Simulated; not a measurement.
# GaBHCl (triplet): inputs that go wrong at distance Ga2–Cl3 = 5.582 Å

3 inputs are run for GaBHCl (triplet) as typed; the log has to tell whether the result can be used and what must change.

Method: the settings change from run to run; program: unnamed code, Gaussian basis.

40 further runs of the same task are left out: 1 for a known fault of the program, 34 that didn't finish, 5 set aside as unsound or not needed.

### 1 The geometry

The geometry derives from a PBE0/def2-TZVP stationary point (not a proven minimum). One bond is set to the value named and the two fragments are kept rigid. No spin-orbit coupling is included. The filled d shell of Ga may be among the frozen orbitals whatever the setting's name suggests; the logs give the count.

4 atoms, charge 0, spin multiplicity 3.

Atoms are counted from 1 here; the program's logs count them from 0.

Bond lengths: B1–Ga2 1.909 Å, B1–H4 1.183 Å. Angles: Ga2–B1–H4 148.6°.

### 2 Attempt 1

Input file in.yaml:

```yaml
crystal:
  periodic: [false, false, false]
  atoms:
    - {symbol: B, position_ang: [0.000000, -0.188245, 2.037165]}
    - {symbol: Ga, position_ang: [0.000000, 0.252710, 0.180225]}
    - {symbol: Cl, position_ang: [0.000000, -0.242761, -5.379742]}
    - {symbol: H, position_ang: [0.000000, 0.178296, 3.162352]}
basis:
  gaussian: {orbitals: cc-pVDZ}
magnetization: {spin_polarized: false, initial_magnetization: 8}
hamiltonian: {xc: hf}
output: {orbitals: {seedname: orbitals}}
```

On the command line:

```bash
> dft run in.yaml --threads 1 --pin off --events-out ev --progress --plain --max-ram 2393MiB
```

Standard output:

```text
Functional definition: HF
  name "HF"
  cite "Fock, Z. Phys. 61, 126 (1930) doi:10.1007/BF01340294"
  parent pbe
  exchange = exact_x
  correlation = 0
695 factors; integrals over basis functions are off by at most 7.1e-4 eV
mean field evaluation 1: about -65482.1702 eV, gradient 3.2e1 eV
mean field evaluation 2: about -65482.2354 eV, gradient 3.2e1 eV
mean field evaluation 4: about -65501.5224 eV, gradient 3.3e1 eV
mean field evaluation 8: about -65505.7819 eV, gradient 1.8e1 eV
mean field evaluation 16: about -65507.5221 eV, gradient 5.7e-4 eV
mean field evaluation 32: about -65505.1145 eV, gradient 1.4e0 eV
mean field evaluation 64: about -65507.5201 eV, gradient 4.3e-3 eV
mean field evaluation 96: about -65507.5198 eV, gradient 4.9e-3 eV
mean field evaluation 128: about -65507.5198 eV, gradient 5.0e-3 eV
mean field evaluation 160: about -65505.1575 eV, gradient 9.3e-1 eV
mean field evaluation 192: about -65500.9210 eV, gradient 1.5e1 eV
mean field evaluation 224: about -65507.5181 eV, gradient 2.3e-2 eV
mean field evaluation 256: about -65505.1068 eV, gradient 1.2e0 eV
mean field evaluation 288: about -65503.9459 eV, gradient 6.5e0 eV
mean field evaluation 320: about -65503.5704 eV, gradient 3.9e0 eV
mean field evaluation 352: about -65502.2618 eV, gradient 3.5e0 eV
mean field evaluation 384: about -65503.6584 eV, gradient 1.6e1 eV
mean field -65507.52209692 eV, -2407.3570344684 hartree, gradient 3.2e-6 eV, S^2 20.000000; 5 other end points of the search recorded, 0 dependent functions left out
reference -65507.52209692 eV, -2407.3570344684 hartree; 31, 23 occupied and 33, 41 virtual orbitals, 695 factors
Total energy: -65507.52209692 eV, -2407.3570344684 hartree
```

Run time: 10 s. Hardware: 1 thread of AMD EPYC 7R43, shared host.

What is wrong: The run converged, which proves nothing about the input. Far too many unpaired electrons are asked for. Its energy belongs to the state of multiplicity 9, not to the triplet that was meant. Fix: set initial_magnetization to that of the wanted state.

### 3 Attempt 2

Input file in.yaml:

```yaml
crystal:
  periodic: [false, false, false]
  atoms:
    - {symbol: B, position_ang: [0.000000, -0.188245, 2.037165]}
    - {symbol: Ga, position_ang: [0.000000, 0.252710, 0.180225]}
    - {symbol: Cl, position_ang: [0.000000, -0.242761, -5.379742]}
    - {symbol: H, position_ang: [0.000000, 0.178296, 3.162352]}
basis:
  gaussian: {orbitals: cc-pVDZ}
magnetization: {spin_polarized: false, initial_magnetization: 2}
correlation: {method: fic_mrcisd_q, electrons: outside_noble_gas, active_space: {window: {electrons: 4, orbitals: 4}, states: [{multiplicity: 3, weights: [1, 1]}], root: 5}}
accuracy: high
```

Launched as before.

Standard output:

```text
Error: the active space averages no state 5, counted from zero
```

Wall time 0.06 s (1 thread of AMD EPYC 7R43, shared host).

What is wrong: The run was refused. The root asked for lies beyond the states averaged. Fix: average more states or name a lower root.

### 4 Attempt 3

Input file in.yaml:

```yaml
crystal:
  periodic: [false, false, false]
  atoms:
    - {symbol: B, position_ang: [0.000000, -0.188245, 2.037165]}
    - {symbol: Ga, position_ang: [0.000000, 0.252710, 0.180225]}
    - {symbol: Cl, position_ang: [0.000000, -0.242761, -5.379742]}
    - {symbol: H, position_ang: [0.000000, 0.178296, 3.162352]}
basis:
  gaussian: {orbitals: cc-pVDZ, fitting: {mean_field: def2-universal-jkfit}}
magnetization: {spin_polarized: false, initial_magnetization: 6}
hamiltonian: {xc: hf}
output: {orbitals: {seedname: orbitals}}
```

Launched as before.

Standard output (excerpt; [...] marks lines left out):

```text
Functional definition: HF
  name "HF"
  cite "Fock, Z. Phys. 61, 126 (1930) doi:10.1007/BF01340294"
  parent pbe
[...]
487 factors; integrals over basis functions are off by at most 2.6e-1 eV
[...]
mean field -65515.12430651 eV, -2407.6364105179 hartree, gradient 7.2e-6 eV, S^2 12.000000; 6 other end points of the search recorded, 0 dependent functions left out
reference -65515.12430651 eV, -2407.6364105179 hartree; 30, 24 occupied and 34, 40 virtual orbitals, 487 factors
Total energy: -65515.12430651 eV, -2407.6364105179 hartree
```

Wall time 10 s (1 thread of AMD EPYC 7R43, shared host).

What is wrong: The run converged, which proves nothing about the input. Far too many unpaired electrons are asked for. Its energy belongs to the state of multiplicity 7, not to the triplet that was meant. Cure: set initial_magnetization to that of the wanted state.

### 5 How the runs ended

```
attempt                  level      ended                                               cause    time
      1             HF/cc-pVDZ  converged       far too many unpaired electrons are asked for    10 s
      2  MRCISD+Q(4,4)/cc-pVDZ    refused  the root asked for lies beyond the states averaged  0.06 s
      3             HF/cc-pVDZ  converged       far too many unpaired electrons are asked for    10 s
```

2 converged, 1 refused. The input that converges on a wrong geometry or spin is the dangerous one: no error points at it, so geometry and ⟨S²⟩ have to be checked.
